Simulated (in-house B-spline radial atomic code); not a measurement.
# Mt⁷⁺: ionisation energy by several methods

Aim: the ionisation energy of Mt⁷⁺ by several methods, each as the difference of two self-consistent energies (Mt⁷⁺ and the next ion, [Rn] 5f14 6d1).

The numbers are computed with in-house B-spline radial atomic code version 1 (non-relativistic, several functionals, spin-polarised, exact exchange averaged over the configuration; spherical all-electron atom at the radial basis limit), except any that are marked as measured or tabulated.

### 1 The system

```
element       : meitnerium (Z = 109)
charge        : +7
electrons     : 102
configuration : [Rn] 5f14 6d2
nucleus       : point
```

The outer shells:

[Rn] 5f14 6d2
```
[Rn] core
5f [↑↓][↑↓][↑↓][↑↓][↑↓][↑↓][↑↓]
6d [↑ ][↑ ][  ][  ][  ]
```

Where spins are not typed, each open shell is filled with up spins first.

### 2 CAM-B3LYP

Settings, as recorded:

```ini
Z = 109
electrons = 102.0
configuration = [Rn] 5f14 6d2
hamiltonian = nr
method = camb3lyp
spin_polarised = True
exact_exchange = averaged over the configuration
```

Run with:

```bash
$ python run_scf.py task.json out
```

task.json lists these runs, among others, and the program works through them in turn.

Main fields of the result record, rounded:

```text
status: converged
scf [iteration, energy, orbital gradient]:
  - [1, -38330.3668889, 1.52]
  - [2, -38350.352581, 1.21]
  - [3, -38379.5442428, 0.231]
  - [4, -38380.2958319, 0.0636]
  - [5, -38380.3404922, 0.0148]
  - [6, -38380.3443849, 0.00516]
  - [7, -38380.3448278, 0.000691]
  - [8, -38380.3448411, 9.21e-05]
  - [9, -38380.3448413, 3.14e-06]
  - [10, -38380.3448413, 3.96e-07]
energy [hartree]: {"total": -38380.3448413, "kinetic": 38374.6504611, "nuclear": -90671.0730914, "coulomb": 14489.4560635, "exact_exchange": -116.152213881, "xc": -457.226060573}
orbitals [hartree, bohr; first row names the columns]:
  - ["name", "occ", "eps", "<r>", "<r^2>", "<1/r>", "r_max", "density_at_nucleus", "spin_orbit_zeta"]
  - ["1s up", 1.0, -5259.3524, 0.013857, 0.00025642, 108.43, 0.0092066, 408070.0, "-"]
  - ["1s down", 1.0, -5259.3524, 0.013857, 0.00025642, 108.43, 0.0092066, 408070.0, "-"]
  - ["2s up", 1.0, -948.5441, 0.057631, 0.0038877, 25.903, 0.049578, 46519.0, "-"]
  - ["2s down", 1.0, -948.53904, 0.057631, 0.0038877, 25.903, 0.049578, 46519.0, "-"]
  - ["2p up", 3.0, -922.8373, 0.048508, 0.0028424, 25.953, 0.038294, "-", 135.83]
  - ["2p down", 3.0, -922.83295, 0.048508, 0.0028424, 25.953, 0.038294, "-", 135.83]
  - ["3s up", 1.0, -256.12733, 0.14163, 0.022828, 10.357, 0.13259, 11113.0, "-"]
  - ["3s down", 1.0, -256.12526, 0.14163, 0.022828, 10.358, 0.13259, 11113.0, "-"]
  - ["3p up", 3.0, -243.06961, 0.13378, 0.02066, 10.331, 0.12381, "-", 31.809]
  - ["3p down", 3.0, -243.06773, 0.13378, 0.020659, 10.331, 0.12381, "-", 31.81]
  - ["3d up", 5.0, -218.70764, 0.11516, 0.015393, 10.3, 0.09582, "-", 5.4719]
  - ["3d down", 5.0, -218.70441, 0.11516, 0.015393, 10.3, 0.095821, "-", 5.4718]
  - ["4s up", 1.0, -73.702587, 0.29334, 0.096656, 4.8546, 0.28289, 3205.1, "-"]
  - ["4s down", 1.0, -73.699664, 0.29333, 0.096651, 4.8546, 0.28289, 3205.1, "-"]
  - ["4p up", 3.0, -67.301012, 0.29043, 0.095406, 4.7878, 0.27839, "-", 8.9161]
  - ["4p down", 3.0, -67.297753, 0.29043, 0.095401, 4.7878, 0.27839, "-", 8.916]
  - ["4d up", 5.0, -55.287124, 0.28184, 0.090963, 4.661, 0.2643, "-", 1.4321]
  - ["4d down", 5.0, -55.282554, 0.28185, 0.090962, 4.6609, 0.26431, "-", 1.4321]
  - ["5s up", 1.0, -20.15716, 0.57792, 0.37251, 2.3738, 0.55676, 920.39, "-"]
  - ["5s down", 1.0, -20.149512, 0.57794, 0.37251, 2.3735, 0.55681, 920.02, "-"]
  - ["5p up", 3.0, -17.384513, 0.59295, 0.39374, 2.2903, 0.56621, "-", 2.4404]
  - ["5p down", 3.0, -17.376572, 0.59294, 0.39369, 2.29, 0.56628, "-", 2.4395]
  - ["4f up", 7.0, -38.37641, 0.2606, 0.078101, 4.4773, 0.21731, "-", 0.33612]
  - ["4f down", 7.0, -38.372976, 0.2606, 0.078096, 4.4774, 0.21731, "-", 0.33614]
  - ["5d up", 5.0, -12.36356, 0.62994, 0.44869, 2.1098, 0.5868, "-", 0.34594]
  - ["5d down", 5.0, -12.354118, 0.62978, 0.44836, 2.1099, 0.5869, "-", 0.34589]
  - ["6s up", 1.0, -5.858779, 1.2082, 1.6173, 1.0747, 1.1334, 200.44, "-"]
  - ["6s down", 1.0, -5.7975627, 1.2045, 1.6083, 1.0795, 1.1301, 203.0, "-"]
  - ["6p up", 3.0, -4.9152515, 1.2954, 1.8634, 0.99537, 1.2024, "-", 0.48238]
  - ["6p down", 3.0, -4.8400628, 1.292, 1.855, 0.99969, 1.1983, "-", 0.48872]
  - ["5f up", 7.0, -6.0016314, 0.7337, 0.624, 1.7579, 0.63349, "-", 0.057983]
  - ["5f down", 7.0, -5.9886494, 0.73169, 0.62002, 1.7616, 0.63332, "-", 0.058223]
  - ["6d up", 2.0, -3.4147983, 1.5367, 2.6356, 0.82735, 1.394, "-", 0.053425]
sum_r [bohr^k]: {"-1": 831.8447, "1": 45.98543, "2": 39.07029}
density_at_nucleus [bohr^-3]: 940049.9
spin_density_at_nucleus [bohr^-3]: -2.52546
mass_velocity [hartree]: -12315.03
darwin [hartree]: 8570.93
radius_at_0.001 [bohr]: 2.914
radius_enclosing_fraction [bohr]: {"0.5": 0.3005, "0.9": 1.037, "0.99": 1.892}
slater [hartree]:
  F0(6p up,6p up): 0.69359
  F2(6p up,6p up): 0.38525
  F0(6p up,6p down): 0.69449
  F2(6p up,6p down): 0.38544
  F0(6p up,6d up): 0.63048
  F2(6p up,6d up): 0.33849
  G1(6p up,6d up): 0.41396
  G3(6p up,6d up): 0.26407
  F0(6p down,6p down): 0.69541
  F2(6p down,6p down): 0.38563
  F0(6p down,6d up): 0.63107
  F2(6p down,6d up): 0.33819
  F0(6d up,6d up): 0.58511
  F2(6d up,6d up): 0.32246
  F4(6d up,6d up): 0.2214
ionisation_energy [hartree]: 3.55165511
```

Run time: 4.5 s. Hardware: 1 thread, shared host.

The run also solves the next ion with the same method; the record keeps the difference, ionisation_energy. radius_at_0.001 is where the density falls to 0.001 electrons per bohr³.

Radial density 4πr²n(r) and radial functions P(r) = rR(r):

```csv
r (bohr),4πr²n,6p down,6d up
0.00132,15.44,0.0025,0.0000
0.00204,31.52,0.0058,0.0001
0.00316,59.30,0.0130,0.0003
0.00489,97.79,0.0284,0.0010
0.00757,133.1,0.0584,0.0033
0.0117,141.7,0.1097,0.0105
0.0182,134.0,0.1786,0.0314
0.0282,170.1,0.2177,0.0811
0.0436,209.3,0.1244,0.1696
0.0676,184.4,-0.1483,0.2462
0.105,212.2,-0.2888,0.1383
0.162,158.0,0.1236,-0.2092
0.251,164.4,0.3796,-0.2807
0.389,69.20,-0.3675,0.2940
0.603,69.64,-0.3623,0.3912
0.934,27.13,0.8108,-0.4926
1.45,10.28,0.9462,-0.9566
2.24,1.097,0.2865,-0.4976
3.47,0.01371,0.0202,-0.0745
5.38,6.854e-06,0.0002,-0.0018
```

Clear maxima of the radial density (full grid of the record): 0.012, 0.044, 0.10, 0.25 bohr.

X-ray form factor of the spherical density:

```csv
sinθ/λ (1/Å),f (electrons)
0,102.000
0.1,99.231
0.2,92.074
0.3,83.002
0.4,74.090
0.6,59.672
0.8,49.303
1,41.749
1.4,32.077
1.8,25.302
2.5,16.607
4,10.030
6,5.523
```

### 3 PBE0

The settings differ from step 2 so:

```diff
@@ -4,3 +4,3 @@
 hamiltonian = nr
-method = camb3lyp
+method = pbe0
 spin_polarised = True
```

Results of the run:

```text
status: converged
scf [iteration, energy, orbital gradient]:
  - [1, -38329.0197591, 1.53]
  - [2, -38348.8608853, 1.2]
  - [3, -38378.2362585, 0.235]
  - [4, -38379.0125056, 0.0649]
  - [5, -38379.0569109, 0.0156]
  - [6, -38379.0609998, 0.00519]
  - [7, -38379.0614612, 0.000757]
  - [8, -38379.0614759, 8.13e-05]
  - [9, -38379.0614761, 2.35e-06]
  - [10, -38379.0614761, 3.4e-07]
energy [hartree]: {"total": -38379.061476, "kinetic": 38372.8054804, "nuclear": -90669.8538657, "coulomb": 14490.1794523, "exact_exchange": -141.613671428, "xc": -430.578871605}
orbitals [hartree, bohr; first row names the columns]:
  - ["name", "occ", "eps", "<r>"]
  - ["1s up", 1.0, -5260.7925, 0.013857]
  - ["1s down", 1.0, -5260.7925, 0.013857]
  - ["2s up", 1.0, -949.19691, 0.057631]
  - ["2s down", 1.0, -949.19159, 0.057631]
  - ["2p up", 3.0, -923.39157, 0.048512]
  - ["2p down", 3.0, -923.38692, 0.048512]
  - ["3s up", 1.0, -256.44617, 0.14162]
  - ["3s down", 1.0, -256.44399, 0.14162]
  - ["3p up", 3.0, -243.34656, 0.13378]
  - ["3p down", 3.0, -243.34461, 0.13378]
  - ["3d up", 5.0, -218.93553, 0.11517]
  - ["3d down", 5.0, -218.9321, 0.11517]
  - ["4s up", 1.0, -73.849062, 0.29324]
  - ["4s down", 1.0, -73.846049, 0.29323]
  - ["4p up", 3.0, -67.423732, 0.29035]
  - ["4p down", 3.0, -67.42034, 0.29035]
  - ["4d up", 5.0, -55.374658, 0.28178]
  - ["4d down", 5.0, -55.369708, 0.28178]
  - ["5s up", 1.0, -20.196509, 0.5779]
  - ["5s down", 1.0, -20.188632, 0.57793]
  - ["5p up", 3.0, -17.409273, 0.59295]
  - ["5p down", 3.0, -17.401056, 0.59297]
  - ["4f up", 7.0, -38.418521, 0.26055]
  - ["4f down", 7.0, -38.415011, 0.26055]
  - ["5d up", 5.0, -12.362018, 0.62993]
  - ["5d down", 5.0, -12.352083, 0.62978]
  - ["6s up", 1.0, -5.8146611, 1.208]
  - ["6s down", 1.0, -5.7455695, 1.2034]
  - ["6p up", 3.0, -4.8675243, 1.2946]
  - ["6p down", 3.0, -4.7852902, 1.2906]
  - ["5f up", 7.0, -5.964482, 0.73358]
  - ["5f down", 7.0, -5.9513864, 0.73141]
  - ["6d up", 2.0, -3.3615303, 1.5327]
sum_r [bohr^k]: {"-1": 831.8335, "1": 45.96506, "2": 38.99932}
ionisation_energy [hartree]: 3.55253626
```

Run time: 1.2 s. Hardware: 1 thread, shared host.

### 4 ωB97X

The settings differ from step 3 so:

```diff
@@ -4,3 +4,3 @@
 hamiltonian = nr
-method = pbe0
+method = wb97x
 spin_polarised = True
```

Results of the run:

```text
status: converged
scf [iteration, energy, orbital gradient]:
  - [1, -38330.1308416, 1.54]
  - [2, -38350.8034806, 1.22]
  - [3, -38379.3617114, 0.236]
  - [4, -38380.128066, 0.0682]
  - [5, -38380.1797585, 0.0163]
  - [6, -38380.1836401, 0.00605]
  - [7, -38380.1842144, 0.000846]
  - [8, -38380.1842312, 0.000103]
  - [9, -38380.1842314, 3.72e-06]
  - [10, -38380.1842314, 6.34e-07]
energy [hartree]: {"total": -38380.1842314, "kinetic": 38374.0458238, "nuclear": -90672.0391157, "coulomb": 14490.993352, "exact_exchange": -103.554302922, "xc": -469.629988511}
orbitals [hartree, bohr; first row names the columns]:
  - ["name", "occ", "eps", "<r>"]
  - ["1s up", 1.0, -5258.2612, 0.013857]
  - ["1s down", 1.0, -5258.2612, 0.013857]
  - ["2s up", 1.0, -948.15444, 0.057631]
  - ["2s down", 1.0, -948.14944, 0.057631]
  - ["2p up", 3.0, -922.43251, 0.04851]
  - ["2p down", 3.0, -922.42831, 0.04851]
  - ["3s up", 1.0, -255.96549, 0.14164]
  - ["3s down", 1.0, -255.96338, 0.14164]
  - ["3p up", 3.0, -242.91174, 0.13379]
  - ["3p down", 3.0, -242.90981, 0.13379]
  - ["3d up", 5.0, -218.58139, 0.11516]
  - ["3d down", 5.0, -218.57815, 0.11516]
  - ["4s up", 1.0, -73.634203, 0.29336]
  - ["4s down", 1.0, -73.631384, 0.29335]
  - ["4p up", 3.0, -67.240606, 0.29045]
  - ["4p down", 3.0, -67.237461, 0.29045]
  - ["4d up", 5.0, -55.249617, 0.28184]
  - ["4d down", 5.0, -55.245254, 0.28184]
  - ["5s up", 1.0, -20.150006, 0.57795]
  - ["5s down", 1.0, -20.143899, 0.57802]
  - ["5p up", 3.0, -17.383612, 0.59297]
  - ["5p down", 3.0, -17.377492, 0.59301]
  - ["4f up", 7.0, -38.369208, 0.26058]
  - ["4f down", 7.0, -38.365798, 0.26058]
  - ["5d up", 5.0, -12.376725, 0.62986]
  - ["5d down", 5.0, -12.369653, 0.62973]
  - ["6s up", 1.0, -5.8887573, 1.2081]
  - ["6s down", 1.0, -5.8247619, 1.205]
  - ["6p up", 3.0, -4.9480358, 1.2937]
  - ["6p down", 3.0, -4.8695724, 1.2913]
  - ["5f up", 7.0, -6.032351, 0.73353]
  - ["5f down", 7.0, -6.0212421, 0.73134]
  - ["6d up", 2.0, -3.4445353, 1.5244]
sum_r [bohr^k]: {"-1": 831.8536, "1": 45.95072, "2": 38.94395}
ionisation_energy [hartree]: 3.53605757
```

Wall time 4.3 s (1 thread, shared host).

### 5 M06-2X

The settings differ from step 4 so:

```diff
@@ -4,3 +4,3 @@
 hamiltonian = nr
-method = wb97x
+method = m062x
 spin_polarised = True
```

Results of the run:

```text
status: converged
scf [iteration, energy, orbital gradient]:
  - [1, -38382.3687053, 0.459]
  - [2, -38382.3949904, 0.00426]
  - [3, -38382.3951708, 0.00146]
  - [4, -38382.3951779, 0.000649]
  - [5, -38382.3951798, 8.95e-05]
  - [6, -38382.3951799, 1.61e-05]
  - [7, -38382.3951799, 3.48e-06]
  - [8, -38382.3951799, 1.12e-06]
  - [9, -38382.3951799, 1.69e-07]
energy [hartree]: {"total": -38382.3951799, "kinetic": 38375.7990031, "nuclear": -90675.6539695, "coulomb": 14492.9107745, "exact_exchange": -305.872900988, "xc": -269.578087002}
orbitals [hartree, bohr; first row names the columns]:
  - ["name", "occ", "eps", "<r>"]
  - ["1s up", 1.0, -5267.7633, 0.01386]
  - ["1s down", 1.0, -5267.7634, 0.01386]
  - ["2s up", 1.0, -951.73215, 0.057648]
  - ["2s down", 1.0, -951.72866, 0.057648]
  - ["2p up", 3.0, -926.27955, 0.048505]
  - ["2p down", 3.0, -926.27482, 0.048505]
  - ["3s up", 1.0, -257.76152, 0.14172]
  - ["3s down", 1.0, -257.75859, 0.14172]
  - ["3p up", 3.0, -244.72394, 0.13381]
  - ["3p down", 3.0, -244.72145, 0.13381]
  - ["3d up", 5.0, -220.21183, 0.11517]
  - ["3d down", 5.0, -220.20853, 0.11517]
  - ["4s up", 1.0, -74.537158, 0.29381]
  - ["4s down", 1.0, -74.531708, 0.2938]
  - ["4p up", 3.0, -68.126373, 0.29069]
  - ["4p down", 3.0, -68.121008, 0.29069]
  - ["4d up", 5.0, -56.024722, 0.28187]
  - ["4d down", 5.0, -56.017786, 0.28188]
  - ["5s up", 1.0, -20.498983, 0.57855]
  - ["5s down", 1.0, -20.488517, 0.57845]
  - ["5p up", 3.0, -17.711393, 0.59355]
  - ["5p down", 3.0, -17.699471, 0.59344]
  - ["4f up", 7.0, -38.939326, 0.26043]
  - ["4f down", 7.0, -38.935858, 0.26042]
  - ["5d up", 5.0, -12.627539, 0.63102]
  - ["5d down", 5.0, -12.611159, 0.63084]
  - ["6s up", 1.0, -6.0013026, 1.2032]
  - ["6s down", 1.0, -5.948014, 1.1983]
  - ["6p up", 3.0, -5.0024735, 1.288]
  - ["6p down", 3.0, -4.9251197, 1.2839]
  - ["5f up", 7.0, -6.1283624, 0.73419]
  - ["5f down", 7.0, -6.1100181, 0.73231]
  - ["6d up", 2.0, -3.4462853, 1.5231]
sum_r [bohr^k]: {"-1": 831.8867, "1": 45.92506, "2": 38.86219}
ionisation_energy [hartree]: 3.56256281
```

Run time: 1.1 s. Hardware: 1 thread, shared host.

Meta-GGA runs start from a PBE run whose iterations are not counted.

### 6 B3LYP

The settings differ from step 5 so:

```diff
@@ -4,3 +4,3 @@
 hamiltonian = nr
-method = m062x
+method = b3lyp
 spin_polarised = True
```

Results of the run:

```text
status: converged
scf [iteration, energy, orbital gradient]:
  - [1, -38329.6212194, 1.5]
  - [2, -38348.5514092, 1.22]
  - [3, -38378.7827235, 0.23]
  - [4, -38379.5340512, 0.0613]
  - [5, -38379.5772956, 0.0154]
  - [6, -38379.5813515, 0.0044]
  - [7, -38379.5816543, 0.000934]
  - [8, -38379.5816774, 6.14e-05]
  - [9, -38379.5816775, 1.61e-06]
  - [10, -38379.5816775, 2.27e-07]
energy [hartree]: {"total": -38379.5816775, "kinetic": 38373.3267746, "nuclear": -90669.7529194, "coulomb": 14489.5596678, "exact_exchange": -113.285547237, "xc": -459.42965331}
orbitals [hartree, bohr; first row names the columns]:
  - ["name", "occ", "eps", "<r>"]
  - ["1s up", 1.0, -5259.3346, 0.013857]
  - ["1s down", 1.0, -5259.3346, 0.013857]
  - ["2s up", 1.0, -948.55831, 0.057632]
  - ["2s down", 1.0, -948.55324, 0.057632]
  - ["2p up", 3.0, -922.85173, 0.048509]
  - ["2p down", 3.0, -922.84734, 0.048509]
  - ["3s up", 1.0, -256.10374, 0.14163]
  - ["3s down", 1.0, -256.10161, 0.14163]
  - ["3p up", 3.0, -243.04375, 0.13378]
  - ["3p down", 3.0, -243.04182, 0.13378]
  - ["3d up", 5.0, -218.67554, 0.11516]
  - ["3d down", 5.0, -218.67226, 0.11516]
  - ["4s up", 1.0, -73.652873, 0.29334]
  - ["4s down", 1.0, -73.649907, 0.29334]
  - ["4p up", 3.0, -67.249238, 0.29043]
  - ["4p down", 3.0, -67.245936, 0.29043]
  - ["4d up", 5.0, -55.23092, 0.28184]
  - ["4d down", 5.0, -55.226282, 0.28184]
  - ["5s up", 1.0, -20.091282, 0.57792]
  - ["5s down", 1.0, -20.083605, 0.57794]
  - ["5p up", 3.0, -17.31692, 0.59294]
  - ["5p down", 3.0, -17.308949, 0.59294]
  - ["4f up", 7.0, -38.313848, 0.2606]
  - ["4f down", 7.0, -38.310389, 0.26059]
  - ["5d up", 5.0, -12.292326, 0.62987]
  - ["5d down", 5.0, -12.282846, 0.62972]
  - ["6s up", 1.0, -5.7799155, 1.2075]
  - ["6s down", 1.0, -5.7181949, 1.2037]
  - ["6p up", 3.0, -4.8415748, 1.295]
  - ["6p down", 3.0, -4.7690973, 1.2918]
  - ["5f up", 7.0, -5.9283816, 0.73373]
  - ["5f down", 7.0, -5.9156639, 0.73178]
  - ["6d up", 2.0, -3.3455849, 1.5367]
sum_r [bohr^k]: {"-1": 831.8326, "1": 45.98237, "2": 39.05843}
ionisation_energy [hartree]: 3.55202164
```

Wall time 0.89 s (1 thread, shared host).

### 7 The ladder

| method | rung | total energy (hartree) | ΔSCF (eV) | −ε highest (eV) | ΔSCF less tabulated (eV) |
| --- | --- | --- | --- | --- | --- |
| PBE0 | global hybrid | -38379.0615 | 96.669 | 91.472 (6d up) | +2.669 |
| M06-2X | global hybrid | -38382.3952 | 96.942 | 93.778 (6d up) | +2.942 |
| B3LYP | global hybrid | -38379.5817 | 96.655 | 91.038 (6d up) | +2.655 |
| CAM-B3LYP | range-separated hybrid | -38380.3448 | 96.645 | 92.921 (6d up) | +2.645 |
| ωB97X | range-separated hybrid | -38380.1842 | 96.221 | 93.731 (6d up) | +2.221 |

**Reading.** Tables give 94 ± 2.1 eV (tabulated theoretical; NIST Atomic Spectra Database) for the ionisation energy. ωB97X misses by +2.221 eV, the least, and M06-2X by +2.942 eV (3.1 %), the most. All methods miss on the same side by much the same amount, which points to something that they share. These runs lack relativity altogether, which can outweigh the gaps between the methods, so the nearest may be so by luck. These runs leave out relativity, which matters at this nuclear charge. Open shells are averaged (over orientations, and over spins where the run is restricted), while tables refer to the lowest levels.

What each method cost (CPU seconds, one thread, shared host; runs marked * also made radial tables):

| method | CPU time | miss (eV) |
| --- | --- | --- |
| B3LYP | 0.89 s | +2.655 |
| M06-2X | 1.1 s | +2.942 |
| PBE0* | 1.1 s | +2.669 |
| ωB97X | 4.3 s | +2.221 |
| CAM-B3LYP* | 4.5 s | +2.645 |
